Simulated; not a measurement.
# BH₈NSi₂: one molecule under many settings

Aim: run BH₈NSi₂ under a spread of inputs, and see what each costs and gives.

The runs use an electronic-structure code, Gaussian basis; the settings change from run to run.

### 1 The molecule

The structure was relaxed beforehand with PBE0-D4 in a triple-zeta def2 set.

12 atoms, charge 0, spin multiplicity 1.

Atoms are counted from 1 here; the program's logs count them from 0.

Bond lengths: B1–Si2 2.003 Å, B1–H5 1.197 Å, B1–H6 1.198 Å, Si2–N3 1.733 Å, Si2–H7 1.502 Å, Si2–H8 1.490 Å, N3–Si4 1.725 Å, N3–H9 1.010 Å, Si4–H10 1.491 Å, Si4–H11 1.488 Å, Si4–H12 1.485 Å. Angles: Si2–B1–H5 119.8°, Si2–B1–H6 123.0°, H5–B1–H6 117.1°, B1–Si2–N3 113.1°, B1–Si2–H7 104.6°, B1–Si2–H8 112.4°, N3–Si2–H7 113.1°, N3–Si2–H8 107.6°, H7–Si2–H8 105.8°, Si2–N3–Si4 128.4°, Si2–N3–H9 115.0°, Si4–N3–H9 116.0°, N3–Si4–H10 113.5°, N3–Si4–H11 110.2°, N3–Si4–H12 107.3°, H10–Si4–H11 107.3°, H10–Si4–H12 108.3°, H11–Si4–H12 110.1°.

### 2 PBE0-DH/cc-pVTZ

File in.yaml:

```yaml
crystal:
  periodic: [false, false, false]
  atoms:
    - {symbol: B, position_ang: [-1.727376, 1.914585, 0.173247]}
    - {symbol: Si, position_ang: [-0.956339, 0.129705, -0.308285]}
    - {symbol: N, position_ang: [0.576605, -0.173823, 0.440117]}
    - {symbol: Si, position_ang: [1.791339, -1.306216, -0.025664]}
    - {symbol: H, position_ang: [-2.659933, 2.345277, -0.440327]}
    - {symbol: H, position_ang: [-1.331418, 2.569667, 1.094328]}
    - {symbol: H, position_ang: [-2.013407, -0.860355, 0.089786]}
    - {symbol: H, position_ang: [-0.779403, -0.035027, -1.778108]}
    - {symbol: H, position_ang: [0.714484, 0.282417, 1.330928]}
    - {symbol: H, position_ang: [1.744850, -2.578745, 0.749713]}
    - {symbol: H, position_ang: [3.144660, -0.718389, 0.168142]}
    - {symbol: H, position_ang: [1.572736, -1.624298, -1.459773]}
basis:
  gaussian: {orbitals: cc-pVTZ}
hamiltonian: {xc: {name: PBE0-DH}}
output: {forces: true}
```

Launch:

```console
> dft run in.yaml --threads 4 --pin off --events-out ev --progress --plain --max-ram 10444MiB
```

Output, cut to the lines that bear on the results:

```text
Functional definition: PBE0-DH
  name "PBE0-DH"
  cite "Brémond & Adamo, J. Chem. Phys. 135, 024106 (2011) doi:10.1063/1.3604569"
  cite "Perdew, Burke & Ernzerhof, Phys. Rev. Lett. 77, 3865 (1996) doi:10.1103/PhysRevLett.77.3865"
[...]
1361 factors; integrals over basis functions are off by at most 1.2e-3 eV
[...]
mean field -18040.34510235 eV, -662.9704543263 hartree, gradient 7.4e-6 eV, S^2 0.000000; 0 other end points of the search recorded, 0 dependent functions left out
12 core orbitals not correlated: weight in the atoms' cores, before any rotation towards them, 1.000 or more for the frozen orbitals, at most 0.000 for the correlated occupied ones
reference -18040.34512789 eV, -662.9704552648 hartree; 12, 12 occupied and 216, 216 virtual orbitals, 1361 factors
second order -18.96627657 eV of doubles, -0.00000000 eV of singles
[...]
Total energy: -18042.71591246 eV, -663.0575799908 hartree
Atom 0 at    -1.727376     1.914585     0.173247 Å, force    -0.054638     0.151881     0.036260 eV/Å
Atom 1 at    -0.956339     0.129705    -0.308285 Å, force    -0.052519    -0.096795    -0.049754 eV/Å
Atom 2 at     0.576605    -0.173823     0.440117 Å, force     0.026950     0.091631     0.161630 eV/Å
Atom 3 at     1.791339    -1.306216    -0.025664 Å, force     0.053886    -0.044645    -0.008312 eV/Å
Atom 4 at    -2.659933     2.345277    -0.440327 Å, force     0.080555    -0.036389     0.054333 eV/Å
Atom 5 at    -1.331418     2.569667     1.094328 Å, force    -0.037903    -0.058959    -0.081353 eV/Å
Atom 6 at    -2.013407    -0.860355     0.089786 Å, force     0.048921     0.033415    -0.012545 eV/Å
Atom 7 at    -0.779403    -0.035027    -1.778108 Å, force    -0.002064     0.012597     0.051583 eV/Å
Atom 8 at     0.714484     0.282417     1.330928 Å, force    -0.026231    -0.089118    -0.164424 eV/Å
Atom 9 at     1.744850    -2.578745     0.749713 Å, force     0.004574     0.049178    -0.030743 eV/Å
Atom 10 at     3.144660    -0.718389     0.168142 Å, force    -0.050978    -0.024295    -0.009318 eV/Å
Atom 11 at     1.572736    -1.624298    -1.459773 Å, force     0.009447     0.011500     0.052643 eV/Å
Dipole moment:     0.006326     0.163691     0.176538 e Å
```

It took 11 s on 4 threads, shared host; peak memory 0.77 GiB.

Largest force 0.189 eV/Å, dipole 1.16 D.

### 3 BLYP/def2-mTZVPP

Options: D3(BJ) dispersion.

in.yaml: that of step 2 with these lines changed.

```diff
@@ -16,4 +16,3 @@
 basis:
-  gaussian: {orbitals: cc-pVTZ}
-hamiltonian: {xc: {name: PBE0-DH}}
-output: {forces: true}
+  gaussian: {orbitals: def2-mTZVPP}
+hamiltonian: {xc: {name: BLYP}, dispersion: d3bj}
```

The command is unchanged.

Output:

```text
Functional definition: BLYP
  name "BLYP"
  cite "Becke, Phys. Rev. A 38, 3098 (1988) doi:10.1103/PhysRevA.38.3098"
  cite "Lee, Yang & Parr, Phys. Rev. B 37, 785 (1988) doi:10.1103/PhysRevB.37.785"
  parameter beta = 0.0042
  parameter a = 0.04918
  parameter b = 0.132
  parameter c = 0.2533
  parameter d = 0.349
  exchange = b88_x(beta = beta)
  correlation = lyp_c(a = a, b = b, c = c, d = d)
1280 factors; their error is unknown
mean field evaluation 1: about -18039.6275 eV, gradient 7.7e1 eV
mean field evaluation 2: about -17971.1530 eV, gradient 1.4e2 eV
mean field evaluation 4: about -18050.7013 eV, gradient 1.5e1 eV
mean field evaluation 8: about -18051.2516 eV, gradient 3.0e-1 eV
mean field evaluation 16: about -18051.2249 eV, gradient 5.9e-5 eV
mean field -18051.22489116 eV, -663.3702791904 hartree, gradient 5.9e-5 eV, S^2 0.000000; 0 other end points of the search recorded, 0 dependent functions left out
reference -18051.22532686 eV, -663.3702952023 hartree; 24, 24 occupied and 113, 113 virtual orbitals, 1280 factors
Total energy: -18051.78160036 eV, -663.3907378764 hartree
```

Wall time 1 s (4 threads, shared host).

### 4 PBE0/def2-SVP

This run has D3(BJ) with three-body dispersion.

in.yaml: that of step 3 with these lines changed.

```diff
@@ -16,3 +16,4 @@
 basis:
-  gaussian: {orbitals: def2-mTZVPP}
-hamiltonian: {xc: {name: BLYP}, dispersion: d3bj}
+  gaussian: {orbitals: def2-SVP}
+hamiltonian: {xc: {name: PBE0}, dispersion: d3bjatm}
+output: {forces: true}
```

Launched as before.

Output, cut to the lines that bear on the results:

```text
Functional definition: PBE0
  name "PBE0"
  cite "Adamo & Barone, J. Chem. Phys. 110, 6158 (1999) doi:10.1063/1.478522"
  cite "Perdew, Burke & Ernzerhof, Phys. Rev. Lett. 77, 3865 (1996) doi:10.1103/PhysRevLett.77.3865"
  parent pbe
[...]
1032 factors; integrals over basis functions are off by at most 1.1e-3 eV
[...]
mean field -18035.32789594 eV, -662.7860753915 hartree, gradient 9.7e-6 eV, S^2 0.000000; 0 other end points of the search recorded, 0 dependent functions left out
[...]
reference -18035.32792883 eV, -662.7860766000 hartree; 24, 24 occupied and 80, 80 virtual orbitals, 1032 factors
Total energy: -18035.55510110 eV, -662.7944250270 hartree
Atom 0 at    -1.727376     1.914585     0.173247 Å, force     0.122333    -0.197482    -0.075607 eV/Å
Atom 1 at    -0.956339     0.129705    -0.308285 Å, force    -0.263293     0.104108    -0.071555 eV/Å
Atom 2 at     0.576605    -0.173823     0.440117 Å, force     0.043799     0.097037     0.032229 eV/Å
Atom 3 at     1.791339    -1.306216    -0.025664 Å, force     0.176647    -0.162995    -0.040812 eV/Å
Atom 4 at    -2.659933     2.345277    -0.440327 Å, force    -0.247029     0.109947    -0.161125 eV/Å
Atom 5 at    -1.331418     2.569667     1.094328 Å, force     0.099747     0.156288     0.242261 eV/Å
Atom 6 at    -2.013407    -0.860355     0.089786 Å, force    -0.118733    -0.086876     0.026608 eV/Å
Atom 7 at    -0.779403    -0.035027    -1.778108 Å, force    -0.005275    -0.013325    -0.149889 eV/Å
Atom 8 at     0.714484     0.282417     1.330928 Å, force     0.036455     0.129578     0.263741 eV/Å
Atom 9 at     1.744850    -2.578745     0.749713 Å, force     0.016440    -0.142120     0.065878 eV/Å
Atom 10 at     3.144660    -0.718389     0.168142 Å, force     0.144404     0.044537     0.010749 eV/Å
Atom 11 at     1.572736    -1.624298    -1.459773 Å, force    -0.005494    -0.038697    -0.142477 eV/Å
Dipole moment:     0.002916     0.171797     0.175400 e Å
```

Run time: 1.3 s. Hardware: 4 threads, shared host.

Largest force 0.315 eV/Å, dipole 1.18 D.

### 5 B3LYP5/def2-TZVP

in.yaml: that of step 4 with these lines changed.

```diff
@@ -16,4 +16,4 @@
 basis:
-  gaussian: {orbitals: def2-SVP}
-hamiltonian: {xc: {name: PBE0}, dispersion: d3bjatm}
+  gaussian: {orbitals: def2-TZVP}
+hamiltonian: {xc: {name: B3LYP5}}
 output: {forces: true}
```

Launched as before.

Output, cut to the lines that bear on the results:

```text
Functional definition: B3LYP5
  name "B3LYP5"
  cite "Stephens, Devlin, Chabalowski & Frisch, J. Phys. Chem. 98, 11623 (1994) doi:10.1021/j100096a001"
  cite "Becke, Phys. Rev. A 38, 3098 (1988) doi:10.1103/PhysRevA.38.3098"
  cite "Lee, Yang & Parr, Phys. Rev. B 37, 785 (1988) doi:10.1103/PhysRevB.37.785"
  cite "Vosko, Wilk & Nusair, Can. J. Phys. 58, 1200 (1980) doi:10.1139/p80-159"
[...]
1198 factors; their error is unknown
[...]
mean field -18049.91022349 eV, -663.3219660448 hartree, gradient 2.0e-5 eV, S^2 0.000000; 0 other end points of the search recorded, 0 dependent functions left out
[...]
reference -18049.91053766 eV, -663.3219775902 hartree; 24, 24 occupied and 160, 160 virtual orbitals, 1198 factors
Total energy: -18049.91053766 eV, -663.3219775902 hartree
Atom 0 at    -1.727376     1.914585     0.173247 Å, force    -0.058560     0.113324     0.026434 eV/Å
[...]
Atom 2 at     0.576605    -0.173823     0.440117 Å, force     0.015052     0.013279     0.036876 eV/Å
Atom 3 at     1.791339    -1.306216    -0.025664 Å, force     0.194002    -0.147920    -0.057174 eV/Å
Atom 4 at    -2.659933     2.345277    -0.440327 Å, force     0.065825    -0.018577     0.049388 eV/Å
Atom 5 at    -1.331418     2.569667     1.094328 Å, force    -0.037350    -0.039802    -0.068900 eV/Å
Atom 6 at    -2.013407    -0.860355     0.089786 Å, force     0.042325     0.030235    -0.019350 eV/Å
Atom 7 at    -0.779403    -0.035027    -1.778108 Å, force    -0.017036     0.008491     0.068495 eV/Å
Atom 8 at     0.714484     0.282417     1.330928 Å, force     0.014161     0.025110     0.046761 eV/Å
Atom 9 at     1.744850    -2.578745     0.749713 Å, force     0.008905     0.057071    -0.038157 eV/Å
Atom 10 at     3.144660    -0.718389     0.168142 Å, force    -0.058539    -0.035354    -0.008544 eV/Å
Atom 11 at     1.572736    -1.624298    -1.459773 Å, force     0.024726     0.007305     0.079724 eV/Å
Dipole moment:     0.009079     0.155890     0.179146 e Å
```

Run time: 2.5 s. Hardware: 4 threads, shared host.

Largest force 0.251 eV/Å, dipole 1.14 D.

### 6 SVWN5/def2-mTZVP

This run has atoms shaken by 0.03 Å, density fitting with cc-pVTZ-jkfit, relativity set to none.

File in.yaml:

```yaml
crystal:
  periodic: [false, false, false]
  atoms:
    - {symbol: B, position_ang: [-1.690663, 1.940240, 0.165177]}
    - {symbol: Si, position_ang: [-0.968399, 0.103116, -0.227869]}
    - {symbol: N, position_ang: [0.591148, -0.226227, 0.454898]}
    - {symbol: Si, position_ang: [1.833273, -1.281032, -0.038520]}
    - {symbol: H, position_ang: [-2.656609, 2.335393, -0.429126]}
    - {symbol: H, position_ang: [-1.347072, 2.523669, 1.123793]}
    - {symbol: H, position_ang: [-1.995217, -0.897704, 0.048895]}
    - {symbol: H, position_ang: [-0.771493, -0.066926, -1.792357]}
    - {symbol: H, position_ang: [0.704759, 0.313021, 1.301107]}
    - {symbol: H, position_ang: [1.778499, -2.543661, 0.755610]}
    - {symbol: H, position_ang: [3.171965, -0.685983, 0.169438]}
    - {symbol: H, position_ang: [1.619504, -1.642158, -1.427652]}
basis:
  gaussian: {orbitals: def2-mTZVP, fitting: {mean_field: cc-pVTZ-jkfit}}
hamiltonian: {xc: {name: SVWN5}, pseudopotentials: {relativity: none}}
output: {forces: true}
```

Same command.

Output, cut to the lines that bear on the results:

```text
Functional definition: SVWN5
  name "SVWN5"
  cite "Dirac, Proc. Camb. Phil. Soc. 26, 376 (1930) doi:10.1017/S0305004100016108"
  cite "Slater, Phys. Rev. 81, 385 (1951) doi:10.1103/PhysRev.81.385"
  cite "Vosko, Wilk & Nusair, Can. J. Phys. 58, 1200 (1980) doi:10.1139/p80-159"
[...]
640 factors; integrals over basis functions are off by at most 2.5e-1 eV
[...]
mean field -17967.29200159 eV, -660.2858023904 hartree, gradient 4.1e-5 eV, S^2 0.000000; 0 other end points of the search recorded, 0 dependent functions left out
[...]
reference -17967.29205060 eV, -660.2858041917 hartree; 24, 24 occupied and 82, 82 virtual orbitals, 640 factors
Total energy: -17967.29205060 eV, -660.2858041917 hartree
Atom 0 at    -1.690663     1.940240     0.165177 Å, force    -0.382295    -1.212246    -0.108476 eV/Å
Atom 1 at    -0.968399     0.103116    -0.227869 Å, force     0.821915     0.688428    -1.970520 eV/Å
Atom 2 at     0.591148    -0.226227     0.454898 Å, force    -0.851082     0.563183    -0.116730 eV/Å
Atom 3 at     1.833273    -1.281032    -0.038520 Å, force     0.087135    -0.446612     0.728594 eV/Å
Atom 4 at    -2.656609     2.335393    -0.429126 Å, force     0.083172     0.117752    -0.157858 eV/Å
Atom 5 at    -1.347072     2.523669     1.123793 Å, force     0.352831     0.605799     0.460398 eV/Å
Atom 6 at    -1.995217    -0.897704     0.048895 Å, force    -0.669601    -0.517881     0.356196 eV/Å
Atom 7 at    -0.771493    -0.066926    -1.792357 Å, force    -0.168287     0.137583     0.980585 eV/Å
Atom 8 at     0.704759     0.313021     1.301107 Å, force     0.419050     0.180610     0.605925 eV/Å
Atom 9 at     1.778499    -2.543661     0.755610 Å, force     0.144477    -0.214165     0.052957 eV/Å
Atom 10 at     3.171965    -0.685983     0.169438 Å, force     0.289606     0.189863     0.005030 eV/Å
Atom 11 at     1.619504    -1.642158    -1.427652 Å, force    -0.126921    -0.092314    -0.836101 eV/Å
Dipole moment:    -0.007030     0.204161     0.195026 e Å
```

Wall time 0.5 s (4 threads, shared host).

Largest force 2.243 eV/Å, dipole 1.36 D.

(Continued in part 2 of 2.)
